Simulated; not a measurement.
**K: response to strain**

Aim: deform K (xy engineering shear strain of -3 %) and compute stress, forces and field gradients with LAPW, PAW and all-electron datasets made for the crystal.

Computed with an electronic-structure code (DFT PBE, scalar-relativistic, unless a step's input says otherwise).

## (1) The structure to begin with

The structure is cubic, space group Im-3m (No. 229). Conventional cell: a = 5.236 Å, b = 5.236 Å, c = 5.236 Å, α = 90.00°, β = 90.00°, γ = 90.00°.

As a file:

```
CELL_PARAMETERS angstrom
-2.61800 2.61800 2.61800
2.61800 -2.61800 2.61800
2.61800 2.61800 -2.61800
ATOMIC_POSITIONS crystal
K 0.00000 0.00000 0.00000
```

## (2) The deformed structure

Space group Im-3m before, Fmmm after.

## (3) LAPW, all electrons

File input.yaml:

```yaml
crystal:
  lattice:
    - [-2.65727, 2.65727, 2.618]
    - [2.65727, -2.65727, 2.618]
    - [2.57873, 2.57873, -2.618]
  atoms:
    - { symbol: K, position: [0.0, 0.0, 0.0] }
kpoints:
  mp_grid: { grid: [10, 10, 10] }
scf:
  occupations: { method: fermi_dirac, width: 0.08 }
hamiltonian:
  xc: pbe
  pseudopotentials: { kind: all_electron, lapw: { basis_error: 0.0005 } }
output:
  forces: true
  stress: true
  eigenvalues: true
```

The run is started by

```
> dft run input.yaml --threads 1 --pin off --max-ram 2048MiB --backend cpu --events-out ev --progress --plain --runs-dir out
```

The program printed, shortened:

```text
LAPW: plane waves up to 4.123 Å⁻¹, error target 5.0e-4 eV per atom; small_component_spin mean_spin; K in spheres of 2.245 Å, 9 of its electrons in bands, Dirac shells []
[...]
Pseudopotentials: kind: all_electron
Pseudopotential: K, LAPW, valence charge 9, Koelling and Harmon's equation, gaussian nucleus
Functional definition: PBE
[...]
Crystal: 1 atoms, lattice volume = 71.758 Å³
Basis set: ecut = 64.75160614554353 eV, 83 PW (Γ), exchange–correlation at level 2
Bands: 9, of which v1, the nominal top of the filled ones, is band 5 counted from 1 (4 counted from 0)
Symmetry: 8 space group operations
Space group: Fmmm (ITA 69), of the structure as read, at distance tolerance 4.2e-5 Å
k-points: 171 of 1000
[...]
SCF iter   1: F=—  HF=-16384.620992 eV  |F-HF|=—  |Δ(HF+E_count)|=         —  Δρ=1.36e-3  dr2=2.67e-3  ethr=2.96e-5  ⟨swp⟩=4.2  Hψ=12734  notcnv=0
[...]
SCF iter   7: F=-16384.621895 eV  HF=-16384.621895 eV  |F-HF|=5.75e-9  |Δ(HF+E_count)|=   7.82e-8  Δρ=1.81e-6  dr2=4.21e-9  ethr=1.64e-9  ⟨swp⟩=2.7  Hψ=5408  notcnv=0
[...]
SCF converged after 7 iterations
Free energy (F): -16384.621895 eV
[...]
E sigma→0 (E₀):  -16384.612861 eV
Entropy (-TS):   -0.018067 eV (-18.067 meV/atom)
Fermi energy:    2.045659 eV
[...]
--- Forces (eV/Å), atoms counted from 1 ---
  atom   1  K      0.00000000    -0.00000000     0.00000000
[...]
--- Stress (GPa, compression-positive) ---
        0.112237       0.079038      -0.000000
        0.079038       0.112237       0.000000
       -0.000000       0.000000       0.116371
  P = ⅓ Tr σ = 0.1136 GPa (1.136 kbar)
--- Band table (eV; the first three rows and the last of 171) ---
  k-point 0: bands = ["-30.0689", "-13.5178", "-13.5173", "-13.5168", "-0.1451", "6.2882", "6.3361", "6.4202", "7.2670"]
[...]
```

Wall time 5.4 s (1 thread of Intel Xeon Platinum 8375C at 2.90GHz (Ice Lake), shared host); peak memory 0.28 GiB.

Read from it: pressure 0.11 GPa; no gap.

## (4) PAW on the default files

input.yaml, as its differences from that of step 3:

```diff
@@ -13,3 +13,3 @@
   xc: pbe
-  pseudopotentials: { kind: all_electron, lapw: { basis_error: 0.0005 } }
+  pseudopotentials: { kind: paw }
 output:
@@ -18 +18,6 @@
   eigenvalues: true
+  efg: { contact_densities: true }
+  write_density: true
+  write_potential: true
+  elf: true
+  volumetric_format: npy
```

The run is started by

```
> dft run input.yaml --threads 1 --pin off --max-ram 2048MiB --backend cpu --events-out ev --progress --plain --runs-dir out
```

The program printed, shortened:

```text
[...]
Pseudopotentials: kind: paw
Pseudopotential: K, paw, valence charge 9, recommended cutoff 420 eV (normal)
[... 1 set-up line as earlier in the session ...]
[...]
Crystal: 1 atoms, lattice volume = 71.758 Å³
Basis set: ecut = 420 eV, 1429 PW (Γ), exchange–correlation on 64×64×64 points (8 copies of the dense FFT grid, shifted against one another)
Bands: 9, of which v1, the nominal top of the filled ones, is band 5 counted from 1 (4 counted from 0)
[... 2 set-up lines as earlier in the session ...]
k-points: 171 of 1000
[...]
SCF iter   1: F=—  HF=-1537.789683 eV  |F-HF|=—  |Δ(HF+E_count)|=         —  Δρ=2.96e-4  dr2=3.27e-5  ethr=1.77e-3  ⟨swp⟩=5.2  Hψ=11326  notcnv=0
[...]
SCF iter   6: F=-1537.789579 eV  HF=-1537.789579 eV  |F-HF|=8.13e-10  |Δ(HF+E_count)|=   1.28e-8  Δρ=8.13e-7  dr2=6.48e-10  ethr=7.47e-10  ⟨swp⟩=4.7  Hψ=7191  notcnv=0
[...]
SCF converged after 6 iterations
Free energy (F): -1537.789579 eV
[...]
E sigma→0 (E₀):  -1537.780545 eV
Entropy (-TS):   -0.018068 eV (-18.068 meV/atom)
Fermi energy:    1.862002 eV
[...]
--- Forces (eV/Å), atoms counted from 1 ---
  atom   1  K      0.00000000     0.00000000     0.00000000
[...]
--- Stress (GPa, compression-positive) ---
        0.111919       0.079040      -0.000000
        0.079040       0.111919       0.000000
       -0.000000       0.000000       0.116055
  P = ⅓ Tr σ = 0.1133 GPa (1.133 kbar)
--- PAW observables at the nuclei: V_zz in 10²¹ V/m², potentials from the cell's mean, atoms counted from 1 ---
  atom   1  K  V_zz =    -0.056693   η = 0.9654   by run symmetry: allowed
            electrostatic potential = -2058.294066 V   contact ρ = 34771.205920 e/Å³
--- Band table (eV; the first three rows and the last of 171) ---
  k-point 0: bands = ["-30.2523", "-13.7012", "-13.7007", "-13.7003", "-0.3288", "6.1043", "6.1523", "6.2364", "7.0833"]
[...]
```

Run time: 6 s. Hardware: 1 thread of Intel Xeon Platinum 8375C at 2.90GHz (Ice Lake), shared host; peak memory 0.44 GiB.

Result: pressure 0.11 GPa; no gap; Vzz K -0.06 (η = 0.97) (10²¹ V/m²).

The fields are shown in the conventional cell of this run's space group, carried over from its grid by interpolation.

Density in a lattice plane of the grid's cell (edges 5.24 and 7.52 Å, at 0.000 of the third edge), which holds K.

Ten even steps from '0' (0.02 e/Å³) to '9' (4.12 e/Å³):
```
9730000000000037
3210000000000012
0000000000000000
0000000000000000
0000000000000000
0000000000000000
0000000000000000
0000001232100000
0000003797300000
0000015999510000
0000003797300000
0000001232100000
0000000000000000
0000000000000000
0000000000000000
0000000000000000
0000000000000000
3210000000000012
9730000000000037
9951000000000159
```
Columns run along the first of these edges and rows up along the second, over one cell in 16 and 20 even steps from the bottom left corner. Atoms in the plane (fractional): K at (0.00, 0.00), K at (0.50, 0.50).

ELF in the same plane.

Values, 12 rows by 8 columns:
```
0.88 0.79 0.09 0.16 0.50 0.16 0.09 0.79
0.30 0.11 0.05 0.33 0.46 0.33 0.05 0.11
0.07 0.11 0.21 0.11 0.07 0.11 0.21 0.11
0.46 0.33 0.05 0.11 0.30 0.11 0.05 0.33
0.50 0.16 0.09 0.79 0.88 0.79 0.09 0.16
0.47 0.10 0.22 0.87 0.51 0.87 0.22 0.10
0.50 0.16 0.09 0.79 0.88 0.79 0.09 0.16
0.46 0.33 0.05 0.11 0.30 0.11 0.05 0.33
0.07 0.11 0.21 0.11 0.07 0.11 0.21 0.11
0.30 0.11 0.05 0.33 0.46 0.33 0.05 0.11
0.88 0.79 0.09 0.16 0.50 0.16 0.09 0.79
0.51 0.87 0.22 0.10 0.47 0.10 0.22 0.87
```
Columns run along the first of these edges and rows up along the second, over one cell in 8 and 12 even steps from the bottom left corner. Atoms in the plane (fractional): K at (0.00, 0.00), K at (0.50, 0.50).

Both are smooth fields of the valence electrons: close to the nuclei they are not physical.

## (5) Datasets made for this crystal

input.yaml, as its differences from that of step 4:

```diff
@@ -13,3 +13,3 @@
   xc: pbe
-  pseudopotentials: { kind: paw }
+  pseudopotentials: { kind: all_electron, datasets: crystal }
 output:
@@ -19,5 +19 @@
   efg: { contact_densities: true }
-  write_density: true
-  write_potential: true
-  elf: true
-  volumetric_format: npy
```

The run is started by

```
> dft run input.yaml --threads 1 --pin off --max-ram 2048MiB --backend cpu --events-out ev --progress --plain --runs-dir out
```

The program printed, shortened:

```text
[...]
[... 1 set-up line as earlier in the session ...]
Pseudopotential: K, paw, valence charge 9, recommended cutoff 180 eV (normal), Koelling and Harmon's equation, gaussian nucleus
[... 1 set-up line as earlier in the session ...]
[...]
Crystal: 1 atoms, lattice volume = 71.758 Å³
Basis set: ecut = 180 eV, 379 PW (Γ), exchange–correlation on 48×48×40 points (8 copies of the dense FFT grid, shifted against one another)
Bands: 9, of which v1, the nominal top of the filled ones, is band 5 counted from 1 (4 counted from 0)
[... 2 set-up lines as earlier in the session ...]
k-points: 171 of 1000
[...]
SCF iter   1: F=—  HF=-16384.625870 eV  |F-HF|=—  |Δ(HF+E_count)|=         —  Δρ=3.40e-3  dr2=1.89e-2  ethr=2.08e-4  ⟨swp⟩=7.1  Hψ=12426  notcnv=0
[...]
In the spheres:  the bands' charges fall short by 1.2e-6 e at most (sound up to 1e-3)
Fermi energy:    2.045795 eV
[...]
  The terms above E_closure are by the made datasets' own strengths, without shells solved beside the bands.
--- Forces (eV/Å), atoms counted from 1 ---
  atom   1  K      0.00000000     0.00000000     0.00000000
[...]
--- Stress (GPa, compression-positive) ---
        0.112100       0.079053      -0.000000
        0.079053       0.112100       0.000000
       -0.000000       0.000000       0.116240
  P = ⅓ Tr σ = 0.1135 GPa (1.135 kbar)
--- PAW observables at the nuclei: V_zz in 10²¹ V/m², potentials from the cell's mean, atoms counted from 1 ---
  atom   1  K  V_zz =    -0.055892   η = 0.9669   by run symmetry: allowed
            electrostatic potential = -2058.279006 V   contact ρ = 34811.581624 e/Å³
--- Band table (eV; the first three rows and the last of 171) ---
  k-point 0: bands = ["-30.0689", "-13.5179", "-13.5174", "-13.5169", "-0.1450", "6.2880", "6.3360"]
[...]
```

Run time: 10 s. Hardware: 1 thread of Intel Xeon Platinum 8375C at 2.90GHz (Ice Lake), shared host; peak memory 0.42 GiB.

Read from it: pressure 0.11 GPa; no gap; Vzz K -0.06 (η = 0.97) (10²¹ V/m²).

## (6) Side by side

Stress (GPa, compression positive):

```
          method    xx    yy    zz    yz    xz    xy
            LAPW  0.11  0.11  0.12  0.00  0.00  0.08
             PAW  0.11  0.11  0.12  0.00  0.00  0.08
crystal datasets  0.11  0.11  0.12  0.00  0.00  0.08
```

| method | pressure (GPa) | Vzz K (10²¹ V/m²) | SCF cycles, all passes | time |
| --- | --- | --- | --- | --- |
| LAPW | 0.11 | – | 7 | 5.4 s |
| PAW | 0.11 | -0.06 | 6 | 6 s |
| crystal datasets | 0.11 | -0.06 | 8 | 10 s |

## (7) What came out

```
                                 quantity                                           value
                                 pressure  LAPW 0.11, PAW 0.11, crystal datasets 0.11 GPa
largest shear or deviatoric stress (LAPW)                                        0.08 GPa
```

In words: The largest part of the stress beyond the pressure is 0.08 GPa in size, in the xy component. No run of the undeformed cell stands beside it, so the pressure holds what the given cell had before the change. PAW: stress within 0.01 GPa of LAPW. Crystal datasets: stress within 0.01 GPa of LAPW.
